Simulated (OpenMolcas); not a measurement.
# Mn³⁺ among point charges: CASSCF and CASPT2 levels and susceptibility

How does a field of 3 point charges split the states of Mn³⁺, and what χT follows?

Method: state-averaged CASSCF and CASPT2, spin-orbit coupling by RASSI with atomic mean-field integrals. Code: OpenMolcas 26.06.

## 1. What is computed

```
Species                           : Mn³⁺ (manganese, Z = 25, 22 electrons)
Basis                             : ANO-RCC-VDZP [5s4p2d1f], 34 functions
Scalar Hamiltonian                : DKH2, point nucleus
Inactive shells                   : 1s 2s 2p 3s 3p
Active space                      : 4 electrons in 5 orbitals (3d)
Some configurations of this space : 3d4
Orbitals                          : optimised for each spin and parity, averaged over all roots
```

Outer shells as boxes (Hund's rule):

3d4
```
3d [↑ ][↑ ][↑ ][↑ ][  ]
```

The ion sits among 3 point charges of -3 e arranged as a planar triangle (D3h), 2.11 Å from the ion.

Each step is its own input file, run in one work folder so that later steps find the files of earlier ones. Labels, J, g values, rates, χT and fits are worked out afterwards by a script from the matrices that RASSI stores.

## 2. One- and two-electron integrals

Contents of a.inp:

```
&GATEWAY
Coord
1

Mn 0.0 0.0 0.0
Basis=ANO-RCC-VDZP
Group=NoSym
NoMove
AngMom=0.0 0.0 0.0
AMFI
XField
3 Angstrom 0
2.110000 0.000000 0.000000 -3.000000
-1.055000 1.827314 0.000000 -3.000000
-1.055000 -1.827314 0.000000 -3.000000
&SEWARD
```

Started as:

```console
> OMP_NUM_THREADS=1 MOLCAS_MEM=1689 MOLCAS_PROJECT=a pymolcas a.inp > a.log
```

Output:

```text
Basis set label: MN.ANO-RCC...5S4P2D1F.

      Electronic valence basis set:
      ------------------
      Associated Effective Charge  25.000000 au
      Associated Actual Charge     25.000000 au
      Nuclear Model: Point charge

      Shell  nPrim  nBasis  Cartesian Spherical Contaminant
         s      21       5        X
         p      15       4        X
         d      10       2                 X
         f       6       1                 X
                  Relativistic Douglas-Kroll-Hess integrals:
                    - DKH order of Hamiltonian: 2
                    - DKH order of Properties : 0
                  Atomic mean-field integrals
```

## 3. CASSCF: quintets, 5 roots

Contents of a.inp:

```
&RASSCF
FileOrb=start.orb
Symmetry=1
Spin=5
nActEl=4 0 0
Inactive=9
Ras2=5
CIRoot=5 5 1
SDav=5
CIMx=300
Iter=120 100
PrWF=0.3
OrbListing=Nothing
MaxOrb=0
>>> COPY $Project.JobIph JOB001
```

start.orb holds the contracted functions of the basis, ordered by shell, or the orbitals of the step before.

Output, cut to the lines that bear on the results:

```text
[...]
      Number of active orbitals                  5
[...]
      Spin quantum number                      2.0
[...]
      Active orbitals                            5
[...]
      Number of CSFs                             5
      Number of root(s) required                 5
[...]
      Convergence after  8 iterations
[...]
      Natural orbitals and occupation numbers for root  1
      sym 1:   1.000000   1.000000   1.000000   1.000000  -0.000000
      Natural orbitals and occupation numbers for root  2
      sym 1:   0.000000   1.000000   1.000000   1.000000   1.000000
      Natural orbitals and occupation numbers for root  3
      sym 1:   1.000000   1.000000   1.000000  -0.000000   1.000000
::    RASSCF root number  1 Total energy:  -1162.21221566
::    RASSCF root number  2 Total energy:  -1162.21221565
::    RASSCF root number  3 Total energy:  -1162.17171763
::    RASSCF root number  4 Total energy:  -1162.17171762
::    RASSCF root number  5 Total energy:  -1162.15962167
```

## 4. CASSCF: triplets, 45 roots

Contents of a.inp:

```
&RASSCF
FileOrb=start.orb
Symmetry=1
Spin=3
nActEl=4 0 0
Inactive=9
Ras2=5
CIRoot=45 45 1
SDav=45
CIMx=300
Iter=120 100
PrWF=0.3
OrbListing=Nothing
MaxOrb=0
>>> COPY $Project.JobIph JOB002
```

Output, cut to the lines that bear on the results:

```text
[...]
      Number of active orbitals                  5
[...]
      Spin quantum number                      1.0
[...]
      Active orbitals                            5
[...]
      Number of CSFs                            45
      Number of root(s) required                45
[...]
      Convergence after  7 iterations
[...]
      Natural orbitals and occupation numbers for root  1
      sym 1:   0.528835   0.701073   1.540184   0.528836   0.701073
      Natural orbitals and occupation numbers for root  2
      sym 1:   0.528593   0.701306   1.540202   0.528594   0.701306
      Natural orbitals and occupation numbers for root  3
      sym 1:   0.501523   0.855508   1.285938   0.501523   0.855508
::    RASSCF root number  1 Total energy:  -1162.10249281
::    RASSCF root number  2 Total energy:  -1162.10244785
::    RASSCF root number  3 Total energy:  -1162.10014421
[...]
::    RASSCF root number 27 Total energy:  -1162.03817207
::    RASSCF root number 28 Total energy:  -1162.03817207
::    RASSCF root number 29 Total energy:  -1162.03786034
::    RASSCF root number 30 Total energy:  -1162.03776957
```

## 5. CASSCF: singlets, 50 roots

Contents of a.inp:

```
&RASSCF
FileOrb=start.orb
Symmetry=1
Spin=1
nActEl=4 0 0
Inactive=9
Ras2=5
CIRoot=50 50 1
SDav=50
CIMx=300
Iter=120 100
PrWF=0.3
OrbListing=Nothing
MaxOrb=0
>>> COPY $Project.JobIph JOB003
```

Output, cut to the lines that bear on the results:

```text
[...]
      Number of active orbitals                  5
[...]
      Spin quantum number                      0.0
[...]
      Active orbitals                            5
[...]
      Number of CSFs                            50
      Number of root(s) required                50
[...]
      Convergence after  7 iterations
[...]
      Natural orbitals and occupation numbers for root  1
      sym 1:   0.379494   1.158256   1.158255   0.379494   0.924501
      Natural orbitals and occupation numbers for root  2
      sym 1:   0.405869   1.279353   0.973122   0.303801   1.037856
      Natural orbitals and occupation numbers for root  3
      sym 1:   0.406206   1.279353   1.037809   0.303510   0.973122
::    RASSCF root number  1 Total energy:  -1162.05564172
::    RASSCF root number  2 Total energy:  -1162.05383387
::    RASSCF root number  3 Total energy:  -1162.05383387
[...]
::    RASSCF root number 27 Total energy:  -1161.98592049
::    RASSCF root number 28 Total energy:  -1161.97189667
::    RASSCF root number 29 Total energy:  -1161.96957300
::    RASSCF root number 30 Total energy:  -1161.95671000
```

(Part 1 of 2 ends here.)

Time and hardware: of two timed runs behind this, the shorter took 9.4 s of wall time and the longer 24 s, on one thread (processor not recorded).
